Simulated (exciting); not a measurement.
# HoTe (Fm-3m) in exciting: reference runs

How does HoTe come out in PBEsol? The cell is run as given.

Everything below comes from runs of exciting (release sodium). Logs are shortened: lines on timing, memory, paths and dates and some standing lists are left out, and cuts for length are marked.

**1. The structure**

It takes space group Fm-3m (No. 225, cubic). The conventional cell has a = 6.090 Å, b = 6.090 Å, c = 6.090 Å, α = 90.00°, β = 90.00°, γ = 90.00°. Ho (site symmetry m-3m) is surrounded by 6 Te at 3.04 Å. Around Te (site symmetry m-3m) lie 6 Ho at 3.04 Å.

**2. Single point, PBEsol, collinear spin, ferromagnetic start**

Contents of input.xml:

```xml
<input>
  <title>HoTe</title>
  <structure speciespath="./" tshift="false">
    <crystal scale="1">
      <basevect>0.000000000000 5.754216049485 5.754216049485</basevect>
      <basevect>5.754216049485 0.000000000000 5.754216049485</basevect>
      <basevect>5.754216049485 5.754216049485 0.000000000000</basevect>
    </crystal>
    <species speciesfile="Ho.xml" rmt="2.3">
      <atom coord="0.000000000000 0.000000000000 0.000000000000" bfcmt="0 0 -8"/>
    </species>
    <species speciesfile="Te.xml" rmt="2.3">
      <atom coord="0.500000000000 0.500000000000 0.500000000000" bfcmt="0 0 0"/>
    </species>
  </structure>
  <groundstate do="fromscratch" ngridk="8 8 8" rgkmax="9.5" gmaxvr="14" lmaxapw="10" lmaxmat="10" lmaxvr="8" xctype="GGA_PBE_SOL" stype="Fermi Dirac" swidth="0.00183747" nempty="26" ValenceRelativity="iora*" epsengy="1e-05" epspot="1e-05" maxscl="90" tforce="true" outputlevel="normal">
    <spin reducebf="0.5"/>
  </groundstate>
</input>
```

Potentials or basis: all-electron LAPW+lo, shipped species files, valence relativity iora*.

On the command line:

```sh
> OMP_NUM_THREADS=1 exciting_smp
```

INFO.OUT:

```text
================================================================================
EXCITING SODIUM started
[... 10 lines left out ...]

 Lattice vectors (cartesian) :
      0.0000000000      5.7542160495      5.7542160495
      5.7542160495      0.0000000000      5.7542160495
      5.7542160495      5.7542160495      0.0000000000

 Reciprocal lattice vectors (cartesian) :
     -0.5459636250      0.5459636250      0.5459636250
      0.5459636250     -0.5459636250      0.5459636250
      0.5459636250      0.5459636250     -0.5459636250

 Unit cell volume                           :     381.0557222065
 Brillouin zone volume                      :       0.6509552251

 Species :    1 (Ho)
     parameters loaded from                 :    Ho.xml
     name                                   :    holmium
     nuclear charge                         :     -67.00000000
     electronic charge                      :      67.00000000
     atomic mass                            :  300649.58110000
     muffin-tin radius                      :       2.30000000
     # of radial points in muffin-tin       :     450

     atomic positions (lattice) :
       1 :   0.00000000  0.00000000  0.00000000

     magnetic fields (cartesian) :
       1 :   0.00000000  0.00000000 -8.00000000

 Species :    2 (Te)
     parameters loaded from                 :    Te.xml
     name                                   :    tellurium
     nuclear charge                         :     -52.00000000
     electronic charge                      :      52.00000000
     atomic mass                            :  232600.57070000
     muffin-tin radius                      :       2.30000000
     # of radial points in muffin-tin       :     400

     atomic positions (lattice) :
       1 :   0.50000000  0.50000000  0.50000000

     magnetic fields (cartesian) :
       1 :   0.00000000  0.00000000  0.00000000

 Total number of atoms per unit cell        :       2

 Spin treatment                             :    spin-polarised
 Global magnetic field (cartesian) :        0.00000000   0.00000000   0.00000000
 collinear magnetisation in z-direction

 Number of Bravais lattice symmetries       :      48
 Number of crystal symmetries               :      48

 k-point grid                               :       8    8    8
 Total number of k-points                   :      29
 k-point set is reduced with crystal symmetries

 R^MT_min * |G+k|_max (rgkmax)              :       9.50000000
 Species with R^MT_min                      :       1 (Ho)
 Maximum |G+k| for APW functions            :       4.13043478
 Maximum |G| for potential and density      :      14.00000000

 G-vector grid sizes                        :      40    40    40
 Total number of G-vectors                  :   17573

 Maximum angular momentum used for
     APW functions                          :      10
     computing H and O matrix elements      :      10
     potential and density                  :       8
     inner part of muffin-tin               :       2

 Total nuclear charge                       :    -119.00000000
 Total electronic charge                    :     119.00000000
 Total core charge                          :      82.00000000
 Total valence charge                       :      37.00000000

 Number of empty states                     :      26
 Total number of valence states             :      90

 Maximum Hamiltonian size                   :     503
 Maximum number of plane-waves              :     469
 Total number of local-orbitals             :      34

 Exchange-correlation type                  :      22
[... 23 lines left out ...]
+ SCF iteration number :    1                                                  +
++++++++++++++++++++++++++++++++++++++++++++++++++++++++++++++++++++++++++++++++
 Total energy                               :    -19257.68471956
 _______________________________________________________________
 Fermi energy                               :         0.40265589
 Kinetic energy                             :     21170.09982643
 Coulomb energy                             :    -39990.84459270
 Exchange energy                            :      -429.42057737
 Correlation energy                         :        -7.51937592
 No external B-field energy in total energy

 DOS at Fermi energy (states/Ha/cell)       :       284.82819533

 Electron charges :
     core                                   :        82.00000000
     core leakage                           :         0.00231013
     valence                                :        37.00000000
     interstitial                           :         7.29395209
     charge in muffin-tin spheres :
                  atom     1    Ho          :        62.23160506
                  atom     2    Te          :        49.47444285
     total charge in muffin-tins            :       111.70604791
     total charge                           :       119.00000000
[... 338 lines left out ...]
 Moments :
     interstitial                           :        -0.03186080
     moment in muffin-tin spheres :
                  atom     1    Ho          :         3.34332650
                  atom     2    Te          :        -0.01246043
     total moment in muffin-tins            :         3.33086607
     total moment                           :         3.29900527

 RMS change in effective potential (target) :  0.997640E-03  ( 0.100000E-04)
 Absolute change in total energy   (target) :  0.840522      ( 0.100000E-04)
 Charge distance                   (target) :  0.832518E-03  ( 0.100000E-04)
 Abs. change in max-nonIBS-force   (target) :   0.00000      ( 0.500000E-04)

++++++++++++++++++++++++++++++++++++++++++++++++++++++++++++++++++++++++++++++++
[... 20 further cycles ...]
+ SCF iteration number :   31                                                  +
++++++++++++++++++++++++++++++++++++++++++++++++++++++++++++++++++++++++++++++++
 Total energy                               :    -19418.59744481
 _______________________________________________________________
 Fermi energy                               :         0.32397423
 Kinetic energy                             :     21074.51343079
 Coulomb energy                             :    -40051.97218316
 Exchange energy                            :      -433.55749335
 Correlation energy                         :        -7.58119909
 No external B-field energy in total energy

 DOS at Fermi energy (states/Ha/cell)       :       207.19454835

 Electron charges :
     core                                   :        82.00000000
     core leakage                           :         0.00226866
     valence                                :        37.00000000
     interstitial                           :         5.54007153
     charge in muffin-tin spheres :
                  atom     1    Ho          :        64.30922055
                  atom     2    Te          :        49.15070792
     total charge in muffin-tins            :       113.45992847
     total charge                           :       119.00000000
[... 343 lines left out ...]
 Moments :
     interstitial                           :        -0.02021642
     moment in muffin-tin spheres :
                  atom     1    Ho          :         3.35592575
                  atom     2    Te          :        -0.01365674
     total moment in muffin-tins            :         3.34226901
     total moment                           :         3.32205259

 RMS change in effective potential (target) :  0.156205E-08  ( 0.100000E-04)
 Absolute change in total energy   (target) :  0.282710E-05  ( 0.100000E-04)
 Charge distance                   (target) :  0.744685E-09  ( 0.100000E-04)
 Abs. change in max-nonIBS-force   (target) :   0.00000      ( 0.500000E-04)

++++++++++++++++++++++++++++++++++++++++++++++++++++++++++++++++++++++++++++++++
| Convergency criteria checked for the last 2 iterations                       +
| Convergence targets achieved. Performing final SCF iteration                 +
++++++++++++++++++++++++++++++++++++++++++++++++++++++++++++++++++++++++++++++++
 Total energy                               :    -19418.59741098
 _______________________________________________________________
 Fermi energy                               :         0.32397424
 Kinetic energy                             :     21074.51345141
 Coulomb energy                             :    -40051.97217085
 Exchange energy                            :      -433.55749246
 Correlation energy                         :        -7.58119908
 No external B-field energy in total energy

 DOS at Fermi energy (states/Ha/cell)       :       207.19443198

 Electron charges :
     core                                   :        82.00000000
     core leakage                           :         0.00226866
     valence                                :        37.00000000
     interstitial                           :         5.54007195
     charge in muffin-tin spheres :
                  atom     1    Ho          :        64.30922006
                  atom     2    Te          :        49.15070800
     total charge in muffin-tins            :       113.45992805
     total charge                           :       119.00000000

 Moments :
     interstitial                           :        -0.02021642
     moment in muffin-tin spheres :
                  atom     1    Ho          :         3.35592577
                  atom     2    Te          :        -0.01365674
     total moment in muffin-tins            :         3.34226903
     total moment                           :         3.32205261

++++++++++++++++++++++++++++++++++++++++++++++++++++++++++++++++++++++++++++++++
+ Self-consistent loop stopped                                                 +
++++++++++++++++++++++++++++++++++++++++++++++++++++++++++++++++++++++++++++++++
 STATE.OUT is written

--------------------------------------------------------------------------------
- Writing atomic positions and forces                                          -
--------------------------------------------------------------------------------

 Atomic positions (lattice) :
 atom     1  Ho  :     0.00000000    0.00000000    0.00000000
 atom     2  Te  :     0.50000000    0.50000000    0.50000000

 Total atomic forces including IBS (cartesian) :
 atom     1  Ho  :    -0.00000000    0.00000000    0.00000000
 atom     2  Te  :     0.00000000    0.00000000   -0.00000000

 Atomic force components including IBS (cartesian) :
 atom     1  Ho  :     0.00000000   -0.00000000   -0.00000000   HF force
                 :    -0.00000000    0.00000000   -0.00000000   core correction
                 :     0.00000000   -0.00000000    0.00000000   IBS correction
 atom     2  Te  :    -0.00000000    0.00000000    0.00000000   HF force
                 :     0.00000000   -0.00000000    0.00000000   core correction
                 :     0.00000000    0.00000000   -0.00000000   IBS correction

********************************************************************************
[... 7 lines left out ...]
| EXCITING SODIUM stopped                                                      =
================================================================================
```

It took 9.6 min on 1 thread of Arm Neoverse V2, shared host; peak memory 0.19 GiB.

What came out:

```
Free energy                                       : -528407.0152 eV
Band gap on the k mesh                            : none (metal or under the smearing width)
Net moment                                        : 3.32 μB per cell
Site moments                                      : Ho +3.36; Te -0.01 μB
All electrons inside the program's atomic spheres : Ho 64.31; Te 49.15 (radii Ho 2.3, Te 2.3 bohr)
```

Caveat: the magnetic or orbital state may not be the lowest; the log's total energy holds no entropy term; the free energy is that total less TS from the occupations; spin-orbit coupling is left out, which moves the levels of the heavy elements; without U or exact exchange the f levels are misplaced, which can close gaps and shift moments and volumes.
